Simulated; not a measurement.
# An interface of Pd on InP, part 3 of 3

This session takes InP and sets out to strain Pd to the base's plane, then build the interface, and read its line-up and energy.

DFT PBE, scalar-relativistic, plane waves, PAW.

**7. Variant: scf.algorithm density_mixing, mixing.algorithm broyden, mixing.beta 0.2**

File input.yaml:

```yaml
crystal:
  lattice:
    - [5.9597879987, 8.8e-09, 0.0007209286]
    - [8.8e-09, 5.9597880405, -0.0001461584]
    - [-1.7876847745, -0.5960298204, 2.1033551276]
  atoms:
    - { symbol: Pd, position: [0.0, 0.0, 0.0] }
    - { symbol: Pd, position: [0.2, 0.4, 0.0] }
    - { symbol: Pd, position: [0.4, 0.8, 0.0] }
    - { symbol: Pd, position: [0.6, 0.2, 0.0] }
    - { symbol: Pd, position: [0.8, 0.6, 0.0] }
basis:
  ecutwfc: 420
kpoints:
  mp_grid: { grid: [6, 6, 16] }
hamiltonian:
  xc: pbe
scf:
  occupations: { method: gaussian, width: 0.1 }
  algorithm: density_mixing
  mixing: { algorithm: broyden, beta: 0.2 }
output:
  forces: true
  eigenvalues: true
  stress: true
```

Run with:

```bash
dft run input.yaml --threads 8 --pin off --max-ram 20480MiB --backend cpu --events-out ev --progress --plain --runs-dir out
```

The program printed, cut to the lines that bear on the results:

```text
Warning: RAYON_NUM_THREADS=8 ignored (pool sized by the plan → 8); use --threads N
[...]
Pseudopotentials: kind: paw
Pseudopotential: Pd, paw, valence charge 18, recommended cutoff 420 eV (normal), Pd.paw
Functional definition: PBE
[...]
Crystal: 5 atoms, lattice volume = 74.716 Å³
Basis set: ecut = 420 eV, 1457 PW (Γ), exchange–correlation on 80×80×40 points (8 copies of the dense FFT grid, shifted against one another)
[...]
  atom   2  Pd     0.00000000     0.00000000     0.00000000
  atom   3  Pd     0.00000000     0.00000000     0.00000000
  atom   4  Pd     0.00000000     0.00000000     0.00000000
  atom   5  Pd    -0.00000000     0.00000000    -0.00000000
[...]
--- Stress (GPa, compression-positive) ---
        8.147284      -0.064469       0.006269
       -0.064467       8.285715      -0.001720
        0.006272      -0.001719      -0.030739
  P = ⅓ Tr σ = 5.4674 GPa (54.674 kbar)
--- Band table (eV; the first three rows and the last of 292) ---
[...]
```

Wall time 8.5 s (8 threads of Arm Neoverse V2, shared host); peak memory 1 GiB.

```tsv
run	ending	energy change	pressure (GPa)	gap (eV)	force (eV/Å)	cycles	time
step 6	converged	0	5.5	0.00	0.00	6	6.4 s
variant	converged	0.0 meV/atom	5.5	0.00	0.00	9	8.5 s
```

The changed solver and mixing doesn't alter the result here (within 0.5 meV/atom). Cost: 9 SCF cycles against 6.

**8. Building the stack**

20 atoms of Pd (100) lie on 20 atoms of InP (100), repeated as a superlattice. The planes that meet are In and Pd at one interface, P and Pd at the other. The film is shifted by (0, 0) of the plane's vectors.

The stack as built. Layers, bottom to top:

```tsv
plane	atoms per cell	height over the lowest (Å)
1	P2	0.00
2	In2	1.49
3	P2	2.98
4	In2	4.47
5	P2	5.96
6	In2	7.45
7	P2	8.94
8	In2	10.43
9	P2	11.92
10	In2	13.41
11	Pd5	16.29
12	Pd5	18.39
13	Pd5	20.50
14	Pd5	22.60
```

**9. The interface relaxed**

File input.yaml:

```yaml
crystal:
  lattice:
    - [5.9597880423, 0.0, 0.0]
    - [0.0, 5.9597880423, 0.0]
    - [0.0, 0.0, 24.9401933229]
  atoms:
    - { symbol: P, position: [0.25, 0.25, 0.0200479601] }
    - { symbol: P, position: [-0.25, 0.75, 0.0200479601] }
    - { symbol: In, position: [-0.5, 0.0, 0.0797887564] }
    - { symbol: In, position: [0.0, 0.5, 0.0797887564] }
    - { symbol: P, position: [-0.25, 0.25, 0.1395295528] }
    - { symbol: P, position: [-0.75, 0.75, 0.1395295528] }
    - { symbol: In, position: [-1.0, 0.0, 0.1992703492] }
    - { symbol: In, position: [-0.5, 0.5, 0.1992703492] }
    - { symbol: P, position: [-0.75, 0.25, 0.2590111455] }
    - { symbol: P, position: [-1.25, 0.75, 0.2590111455] }
    - { symbol: In, position: [-1.5, 0.0, 0.3187519419] }
    - { symbol: In, position: [-1.0, 0.5, 0.3187519419] }
    - { symbol: P, position: [-1.25, 0.25, 0.3784927383] }
    - { symbol: P, position: [-1.75, 0.75, 0.3784927383] }
    - { symbol: In, position: [-2.0, 0.0, 0.4382335346] }
    - { symbol: In, position: [-1.5, 0.5, 0.4382335346] }
    - { symbol: P, position: [-1.75, 0.25, 0.497974331] }
    - { symbol: P, position: [-2.25, 0.75, 0.497974331] }
    - { symbol: In, position: [-2.5, 0.0, 0.5577151273] }
    - { symbol: In, position: [-2.0, 0.5, 0.5577151273] }
    - { symbol: Pd, position: [-2.0, 0.5, 0.6731913774] }
    - { symbol: Pd, position: [-1.8, 0.9, 0.6731913774] }
    - { symbol: Pd, position: [-1.6, 1.3, 0.6731913774] }
    - { symbol: Pd, position: [-1.4, 0.7, 0.6731913774] }
    - { symbol: Pd, position: [-1.2, 1.1, 0.6731913774] }
    - { symbol: Pd, position: [-2.2999150836, 0.3999827844, 0.7575354206] }
    - { symbol: Pd, position: [-2.0999150836, 0.7999827844, 0.7575354206] }
    - { symbol: Pd, position: [-1.8999150836, 1.1999827844, 0.7575354206] }
    - { symbol: Pd, position: [-1.6999150836, 0.5999827844, 0.7575354206] }
    - { symbol: Pd, position: [-1.4999150836, 0.9999827844, 0.7575354206] }
    - { symbol: Pd, position: [-2.5998301672, 0.2999655687, 0.8418794637] }
    - { symbol: Pd, position: [-2.3998301672, 0.6999655687, 0.8418794637] }
    - { symbol: Pd, position: [-2.1998301672, 1.0999655687, 0.8418794637] }
    - { symbol: Pd, position: [-1.9998301672, 0.4999655687, 0.8418794637] }
    - { symbol: Pd, position: [-1.7998301672, 0.8999655687, 0.8418794637] }
    - { symbol: Pd, position: [-2.8997452508, 0.1999483531, 0.9262235069] }
    - { symbol: Pd, position: [-2.6997452508, 0.5999483531, 0.9262235069] }
    - { symbol: Pd, position: [-2.4997452508, 0.9999483531, 0.9262235069] }
    - { symbol: Pd, position: [-2.2997452508, 0.3999483531, 0.9262235069] }
    - { symbol: Pd, position: [-2.0997452508, 0.7999483531, 0.9262235069] }
basis:
  ecutwfc: 420
kpoints:
  mp_grid: { grid: [6, 6, 2] }
hamiltonian:
  xc: pbe
scf:
  occupations: { method: gaussian, width: 0.1 }
output:
  forces: true
  stress: true
  eigenvalues: true
  populations: true
  write_density: true
  write_potential: true
  elf: true
  volumetric_format: npy
relax:
  adjacent_minimum: "off"
  f_tol: 0.02
  max_steps: 70
  cell: { fix: [a, b, gamma, alpha, beta], stress_tol: 0.15 }
```

Run with:

```bash
dft run input.yaml --threads 8 --pin off --max-ram 20480MiB --backend cpu --events-out ev --progress --plain --runs-dir out
```

The program printed:

```text
Warning: RAYON_NUM_THREADS=8 ignored (pool sized by the plan → 8); use --threads N
[... 10 set-up lines as earlier in the session ...]
Crystal: 40 atoms, lattice volume = 885.853 Å³
Basis set: ecut = 420 eV, 17187 PW (Γ), exchange–correlation on 80×80×360 points (8 copies of the dense FFT grid, shifted against one another)
Bands: 324, of which v1, the nominal top of the filled ones, is band 270 counted from 1 (269 counted from 0)
Symmetry: 1 space group operations
Space group: P1 (ITA 1), of the structure as read, at distance tolerance 9.6e-5 Å
k-points: 40 of 72 (time reversal used)
Non-local potential: P, projectors of the file, l = 0: 2, l = 1: 2, l = 2: 2
Non-local potential: In, projectors of the file, l = 0: 2, l = 1: 2, l = 2: 2, l = 3: 2
[... 2 set-up lines as earlier in the session ...]
PAW one-centre angular grid: P, 110 points (default); XC on 64 Gauss nodes
PAW one-centre angular grid: In, 590 points (default); XC on 64 Gauss nodes
[... 4 set-up lines as earlier in the session ...]
SCF iter   1: F=—  HF=-202990.696049 eV  |F-HF|=—  |Δ(HF+E_count)|=         —  Δρ=7.84e-3  dr2=6.34e0  ethr=1.77e-3  ⟨swp⟩=6.1  Hψ=49676  notcnv=0  defer=437
preconditioner: auto → LDOS  [metal: Δε(μ)=0.001 eV  Ē_g=9.316 eV  σ=0.100 eV  W_gap=0.01  n_scr=262 (ndim 8)  ℏωp=24.3 eV  f_vac=0.101  D(μ)=41.96/eV (n_scr^D=362)  β→1.0]
SCF iter   2: F=—  HF=-202990.603733 eV  |F-HF|=—  |Δ(HF+E_count)|=   9.23e-2  Δρ=3.94e-3  dr2=1.92e-1  ethr=1.17e-3  ⟨swp⟩=1.2  Hψ=14952  notcnv=0  defer=787
SCF iter   3: F=—  HF=-202990.586963 eV  |F-HF|=—  |Δ(HF+E_count)|=   1.68e-2  Δρ=2.14e-3  dr2=1.80e-1  ethr=3.56e-5  ⟨swp⟩=3.0  Hψ=23798  notcnv=0  defer=852
SCF iter   4: F=—  HF=-202990.566148 eV  |F-HF|=—  |Δ(HF+E_count)|=   2.08e-2  Δρ=9.79e-4  dr2=1.76e-2  ethr=3.33e-5  ⟨swp⟩=2.0  Hψ=16485  notcnv=0  defer=852
SCF iter   5: F=—  HF=-202990.565214 eV  |F-HF|=—  |Δ(HF+E_count)|=   9.34e-4  Δρ=4.49e-4  dr2=5.38e-3  ethr=3.26e-6  ⟨swp⟩=2.0  Hψ=15892  notcnv=0  defer=852
SCF iter   6: F=—  HF=-202990.564901 eV  |F-HF|=—  |Δ(HF+E_count)|=   3.13e-4  Δρ=1.76e-4  dr2=7.01e-4  ethr=9.95e-7  ⟨swp⟩=1.8  Hψ=12463  notcnv=0  defer=852
SCF iter   7: F=—  HF=-202990.564836 eV  |F-HF|=—  |Δ(HF+E_count)|=   6.55e-5  Δρ=7.59e-5  dr2=1.08e-4  ethr=1.30e-7  ⟨swp⟩=2.0  Hψ=15064  notcnv=0  defer=852
SCF iter   8: F=—  HF=-202990.564843 eV  |F-HF|=—  |Δ(HF+E_count)|=   7.24e-6  Δρ=4.47e-5  dr2=3.67e-5  ethr=2.01e-8  ⟨swp⟩=2.0  Hψ=15920  notcnv=0  defer=852
SCF iter   9: F=—  HF=-202990.563459 eV  |F-HF|=—  |Δ(HF+E_count)|=   1.38e-3  Δρ=2.41e-5  dr2=1.38e-5  ethr=6.80e-9  ⟨swp⟩=2.0  Hψ=14550  notcnv=0  defer=704
SCF iter  10: F=—  HF=-202990.563458 eV  |F-HF|=—  |Δ(HF+E_count)|=   8.06e-7  Δρ=1.15e-5  dr2=3.62e-6  ethr=2.56e-9  ⟨swp⟩=2.0  Hψ=14829  notcnv=0  defer=704
SCF iter  11: F=—  HF=-202990.563458 eV  |F-HF|=—  |Δ(HF+E_count)|=   1.20e-7  Δρ=5.14e-6  dr2=6.81e-7  ethr=6.71e-10  ⟨swp⟩=2.0  Hψ=15858  notcnv=0  defer=704
SCF iter  12: F=—  HF=-202990.563458 eV  |F-HF|=—  |Δ(HF+E_count)|=   4.35e-8  Δρ=2.07e-6  dr2=2.21e-7  ethr=1.26e-10  ⟨swp⟩=2.1  Hψ=16441  notcnv=0  defer=704
SCF iter  13: F=-202990.563458 eV  HF=-202990.563458 eV  |F-HF|=2.67e-8  |Δ(HF+E_count)|=   3.64e-9  Δρ=8.90e-7  dr2=2.83e-8  ethr=1.85e-11  ⟨swp⟩=16.8  Hψ=99665  notcnv=0
SCF 1 converged in 13 iterations: F = -202990.563458 eV  dr2 = 2.83e-8
relax step   1: F+E_penalty+E_count = -202990.56345774 eV  Δ(F+E_penalty+E_count) = +0.000e0 eV  max|allowed force component| = 1.947e0 eV/Å  Δτ_max = 0.0000 Å  P = -0.489 GPa  Ω = 885.853 Å³  fix = [a, b, alpha, beta, gamma]  reactions: a +1.166, b +1.005 GPa; alpha -0.001, beta +0.003, gamma +0.049 GPa/rad  (13 SCF iters, dr2 threshold 1.00e-7 eV, accepted)
Crystal: 40 atoms, lattice volume = 869.164 Å³
Basis set: ecut = 420 eV, 16953 PW (Γ), exchange–correlation on 80×80×360 points (8 copies of the dense FFT grid, shifted against one another)
[... 2 set-up lines as earlier in the session ...]
iter 1 solved again at ethr=7.88e-4 eV; its pass at ethr=3.10e-3 eV (dr2=4.25e0 eV) is discarded
SCF iter   1: F=—  HF=-202992.405947 eV  |F-HF|=—  |Δ(HF+E_count)|=         —  Δρ=8.71e-3  dr2=4.27e0  ethr=7.88e-4  ⟨swp⟩=3.7  Hψ=65481  notcnv=0  defer=1
preconditioner: auto → LDOS  [metal: Δε(μ)=0.004 eV  Ē_g=9.407 eV  σ=0.100 eV  W_gap=0.02  n_scr=246 (ndim 8)  ℏωp=24.6 eV  f_vac=0.094  D(μ)=38.95/eV (n_scr^D=346)  β→1.0]
SCF iter   2: F=—  HF=-202992.323940 eV  |F-HF|=—  |Δ(HF+E_count)|=   8.20e-2  Δρ=4.91e-3  dr2=3.23e-1  ethr=7.88e-4  ⟨swp⟩=3.9  Hψ=22771  notcnv=0  defer=44
SCF iter   3: F=—  HF=-202992.288568 eV  |F-HF|=—  |Δ(HF+E_count)|=   3.54e-2  Δρ=3.33e-3  dr2=1.92e-1  ethr=5.98e-5  ⟨swp⟩=2.0  Hψ=23406  notcnv=0  defer=736
SCF iter   4: F=—  HF=-202992.251701 eV  |F-HF|=—  |Δ(HF+E_count)|=   3.69e-2  Δρ=5.51e-4  dr2=1.78e-2  ethr=3.56e-5  ⟨swp⟩=2.0  Hψ=17422  notcnv=0  defer=736
SCF iter   5: F=—  HF=-202992.251072 eV  |F-HF|=—  |Δ(HF+E_count)|=   6.29e-4  Δρ=2.43e-4  dr2=3.27e-3  ethr=3.30e-6  ⟨swp⟩=2.0  Hψ=16059  notcnv=0  defer=736
SCF iter   6: F=—  HF=-202992.249613 eV  |F-HF|=—  |Δ(HF+E_count)|=   1.46e-3  Δρ=8.85e-5  dr2=2.79e-4  ethr=6.06e-7  ⟨swp⟩=2.0  Hψ=15474  notcnv=0  defer=375
SCF iter   7: F=—  HF=-202992.249593 eV  |F-HF|=—  |Δ(HF+E_count)|=   1.98e-5  Δρ=4.97e-5  dr2=4.39e-5  ethr=5.16e-8  ⟨swp⟩=2.1  Hψ=16628  notcnv=0  defer=333
SCF iter   8: F=—  HF=-202992.249591 eV  |F-HF|=—  |Δ(HF+E_count)|=   2.14e-6  Δρ=2.99e-5  dr2=1.74e-5  ethr=8.13e-9  ⟨swp⟩=2.0  Hψ=15177  notcnv=0  defer=296
SCF iter   9: F=—  HF=-202992.249590 eV  |F-HF|=—  |Δ(HF+E_count)|=   8.11e-7  Δρ=1.64e-5  dr2=5.38e-6  ethr=3.22e-9  ⟨swp⟩=1.9  Hψ=12079  notcnv=0  defer=296
SCF iter  10: F=-202992.249589 eV  HF=-202992.249590 eV  |F-HF|=4.60e-7  |Δ(HF+E_count)|=   3.69e-7  Δρ=5.95e-6  dr2=5.19e-7  ethr=7.41e-10  ⟨swp⟩=17.6  Hψ=116958  notcnv=0
SCF 2 converged in 10 iterations: F = -202992.249589 eV  dr2 = 5.19e-7
  Residual-converged pass: ⟨swp⟩=1.0  Hψ=13120  notcnv=0  max |occ|·‖R‖ = 7.1e-9 eV (tolerance 1.0e-8 eV)  dr2=5.19e-7  dr2_onsite=1.25e-8  max |Δocc| = 1.5e-11
relax step   2: F+E_penalty+E_count = -202992.24958927 eV  Δ(F+E_penalty+E_count) = -1.686e0 eV  max|allowed force component| = 1.492e0 eV/Å  Δτ_max = 0.1949 Å  P = +0.129 GPa  Ω = 869.164 Å³  energy of the carried Pulay correction = +4.645e-3 eV  fix = [a, b, alpha, beta, gamma]  reactions: a +1.555, b +1.242 GPa; alpha -0.001, beta +0.003, gamma +0.011 GPa/rad  (10 SCF iters, dr2 threshold 4.00e-6 eV, accepted)
Crystal: 40 atoms, lattice volume = 852.739 Å³
Basis set: ecut = 420 eV, 16569 PW (Γ), exchange–correlation on 80×80×360 points (8 copies of the dense FFT grid, shifted against one another)
iter 1 solved again at ethr=8.28e-4 eV; its pass at ethr=3.10e-3 eV (dr2=4.47e0 eV) is discarded
SCF iter   1: F=—  HF=-202993.658293 eV  |F-HF|=—  |Δ(HF+E_count)|=         —  Δρ=1.01e-2  dr2=4.46e0  ethr=8.28e-4  ⟨swp⟩=3.2  Hψ=66558  notcnv=0  defer=1
preconditioner: auto → LDOS  [metal: Δε(μ)=0.002 eV  Ē_g=9.510 eV  σ=0.100 eV  W_gap=0.01  n_scr=246 (ndim 8)  ℏωp=24.8 eV  f_vac=0.092  D(μ)=35.08/eV (n_scr^D=304)  β→1.0]
SCF iter   2: F=—  HF=-202993.598988 eV  |F-HF|=—  |Δ(HF+E_count)|=   5.93e-2  Δρ=6.35e-3  dr2=5.23e-1  ethr=8.26e-4  ⟨swp⟩=4.0  Hψ=22797  notcnv=0  defer=44
SCF iter   3: F=—  HF=-202993.501360 eV  |F-HF|=—  |Δ(HF+E_count)|=   9.76e-2  Δρ=3.08e-3  dr2=2.19e-1  ethr=9.69e-5  ⟨swp⟩=2.1  Hψ=24626  notcnv=0  defer=996
SCF iter   4: F=—  HF=-202993.470236 eV  |F-HF|=—  |Δ(HF+E_count)|=   3.11e-2  Δρ=9.21e-4  dr2=3.60e-2  ethr=4.06e-5  ⟨swp⟩=2.0  Hψ=16315  notcnv=0  defer=996
SCF iter   5: F=—  HF=-202993.467881 eV  |F-HF|=—  |Δ(HF+E_count)|=   2.35e-3  Δρ=3.45e-4  dr2=5.27e-3  ethr=6.67e-6  ⟨swp⟩=2.0  Hψ=15093  notcnv=0  defer=996
SCF iter   6: F=—  HF=-202993.467497 eV  |F-HF|=—  |Δ(HF+E_count)|=   3.84e-4  Δρ=1.27e-4  dr2=3.60e-4  ethr=9.75e-7  ⟨swp⟩=2.0  Hψ=13975  notcnv=0  defer=996
SCF iter   7: F=—  HF=-202993.466262 eV  |F-HF|=—  |Δ(HF+E_count)|=   1.24e-3  Δρ=6.96e-5  dr2=1.11e-4  ethr=6.66e-8  ⟨swp⟩=1.9  Hψ=15852  notcnv=0  defer=730
SCF iter   8: F=—  HF=-202993.466257 eV  |F-HF|=—  |Δ(HF+E_count)|=   5.00e-6  Δρ=4.04e-5  dr2=3.76e-5  ethr=2.05e-8  ⟨swp⟩=2.0  Hψ=15515  notcnv=0  defer=681
SCF iter   9: F=—  HF=-202993.466255 eV  |F-HF|=—  |Δ(HF+E_count)|=   2.16e-6  Δρ=2.03e-5  dr2=7.56e-6  ethr=6.97e-9  ⟨swp⟩=2.0  Hψ=14996  notcnv=0  defer=638
SCF iter  10: F=-202993.466253 eV  HF=-202993.466254 eV  |F-HF|=9.72e-7  |Δ(HF+E_count)|=   5.68e-7  Δρ=8.12e-6  dr2=1.10e-6  ethr=7.41e-10  ⟨swp⟩=17.6  Hψ=116294  notcnv=0
SCF 3 converged in 10 iterations: F = -202993.466253 eV  dr2 = 1.10e-6
relax step   3: F+E_penalty+E_count = -202993.46625298 eV  Δ(F+E_penalty+E_count) = -1.217e0 eV  max|allowed force component| = 7.915e-1 eV/Å  Δτ_max = 0.1950 Å  P = +1.182 GPa  Ω = 852.739 Å³  energy of the carried Pulay correction = +9.304e-3 eV  fix = [a, b, alpha, beta, gamma]  reactions: a +2.260, b +1.628 GPa; alpha -0.001, beta +0.004, gamma -0.153 GPa/rad  (10 SCF iters, dr2 threshold 4.00e-6 eV, accepted)
[... 14 lines left out ...]
relax step   4: F+E_penalty+E_count = -202994.33045225 eV  Δ(F+E_penalty+E_count) = -8.642e-1 eV  max|allowed force component| = 9.602e-1 eV/Å  Δτ_max = 0.2000 Å  P = +1.424 GPa  Ω = 846.234 Å³  energy of the carried Pulay correction = +1.117e-2 eV  fix = [a, b, alpha, beta, gamma]  reactions: a +2.477, b +1.936 GPa; alpha -0.011, beta +0.015, gamma -0.164 GPa/rad  (9 SCF iters, dr2 threshold 4.00e-6 eV, accepted)
[... 15 lines left out ...]
relax step   5: F+E_penalty+E_count = -202994.85360684 eV  Δ(F+E_penalty+E_count) = -5.232e-1 eV  max|allowed force component| = 6.401e-1 eV/Å  Δτ_max = 0.2000 Å  P = +1.761 GPa  Ω = 841.705 Å³  energy of the carried Pulay correction = +1.248e-2 eV  fix = [a, b, alpha, beta, gamma]  reactions: a +2.663, b +2.641 GPa; alpha -0.008, beta +0.016, gamma -0.021 GPa/rad  (9 SCF iters, dr2 threshold 4.00e-6 eV, accepted)
[... 14 lines left out ...]
relax step   6: F+E_penalty+E_count = -202995.07946408 eV  Δ(F+E_penalty+E_count) = -2.259e-1 eV  max|allowed force component| = 4.788e-1 eV/Å  Δτ_max = 0.1948 Å  P = +2.223 GPa  Ω = 835.799 Å³  energy of the carried Pulay correction = +1.420e-2 eV  fix = [a, b, alpha, beta, gamma]  reactions: a +2.757, b +3.582 GPa; alpha -0.001, beta +0.021, gamma +0.113 GPa/rad  (9 SCF iters, dr2 threshold 4.00e-6 eV, accepted)
Crystal: 40 atoms, lattice volume = 835.073 Å³
Basis set: ecut = 420 eV, 16255 PW (Γ), exchange–correlation on 80×80×360 points (8 copies of the dense FFT grid, shifted against one another)
iter 1 solved again at ethr=3.17e-5 eV; its pass at ethr=3.10e-3 eV (dr2=1.71e-1 eV) is discarded
SCF iter   1: F=—  HF=-202995.175421 eV  |F-HF|=—  |Δ(HF+E_count)|=         —  Δρ=3.22e-3  dr2=1.39e-1  ethr=3.17e-5  ⟨swp⟩=2.8  Hψ=53207  notcnv=0
preconditioner: auto → LDOS  [metal: Δε(μ)=0.004 eV  Ē_g=9.641 eV  σ=0.100 eV  W_gap=0.02  n_scr=246 (ndim 8)  ℏωp=25.0 eV  f_vac=0.091  D(μ)=28.38/eV (n_scr^D=222)  β→1.0]
SCF iter   2: F=—  HF=-202995.173473 eV  |F-HF|=—  |Δ(HF+E_count)|=   1.95e-3  Δρ=1.90e-3  dr2=4.99e-2  ethr=2.57e-5  ⟨swp⟩=2.0  Hψ=23306  notcnv=0
SCF iter   3: F=—  HF=-202995.159342 eV  |F-HF|=—  |Δ(HF+E_count)|=   1.41e-2  Δρ=5.40e-4  dr2=8.60e-3  ethr=9.24e-6  ⟨swp⟩=2.0  Hψ=22994  notcnv=0
SCF iter   4: F=—  HF=-202995.158173 eV  |F-HF|=—  |Δ(HF+E_count)|=   1.17e-3  Δρ=1.94e-4  dr2=8.76e-4  ethr=1.59e-6  ⟨swp⟩=2.0  Hψ=18044  notcnv=0
SCF iter   5: F=—  HF=-202995.156945 eV  |F-HF|=—  |Δ(HF+E_count)|=   1.23e-3  Δρ=6.95e-5  dr2=1.65e-4  ethr=1.62e-7  ⟨swp⟩=2.0  Hψ=21013  notcnv=0
SCF iter   6: F=—  HF=-202995.156938 eV  |F-HF|=—  |Δ(HF+E_count)|=   6.92e-6  Δρ=3.53e-5  dr2=2.65e-5  ethr=3.05e-8  ⟨swp⟩=2.0  Hψ=15087  notcnv=0
SCF iter   7: F=—  HF=-202995.156937 eV  |F-HF|=—  |Δ(HF+E_count)|=   1.47e-6  Δρ=1.70e-5  dr2=4.84e-6  ethr=4.91e-9  ⟨swp⟩=2.0  Hψ=15951  notcnv=0
SCF iter   8: F=-202995.156935 eV  HF=-202995.156936 eV  |F-HF|=9.30e-7  |Δ(HF+E_count)|=   3.02e-7  Δρ=7.31e-6  dr2=1.01e-6  ethr=7.41e-10  ⟨swp⟩=14.6  Hψ=104370  notcnv=0
SCF 7 converged in 8 iterations: F = -202995.156935 eV  dr2 = 1.01e-6
relax step   7: F+E_penalty+E_count = -202995.15693545 eV  Δ(F+E_penalty+E_count) = -7.747e-2 eV  max|allowed force component| = 4.384e-1 eV/Å  Δτ_max = 0.0686 Å  P = +2.177 GPa  Ω = 835.073 Å³  energy of the carried Pulay correction = +1.441e-2 eV  fix = [a, b, alpha, beta, gamma]  reactions: a +2.750, b +3.618 GPa; alpha -0.003, beta +0.009, gamma +0.125 GPa/rad  (8 SCF iters, dr2 threshold 4.00e-6 eV, accepted)
Crystal: 40 atoms, lattice volume = 833.280 Å³
Basis set: ecut = 420 eV, 16207 PW (Γ), exchange–correlation on 80×80×360 points (8 copies of the dense FFT grid, shifted against one another)
```

Wall time 53 min (8 threads of Arm Neoverse V2, shared host).

Time ran out before the run ended; nothing from it is used below.

**10. What came out**

What follows sums up all 3 parts.

| quantity | value |
| --- | --- |
| strain of the film in the plane (xx, yy) | -4.4 %, -4.4 % |
| strain energy of the film | 34 meV/atom |
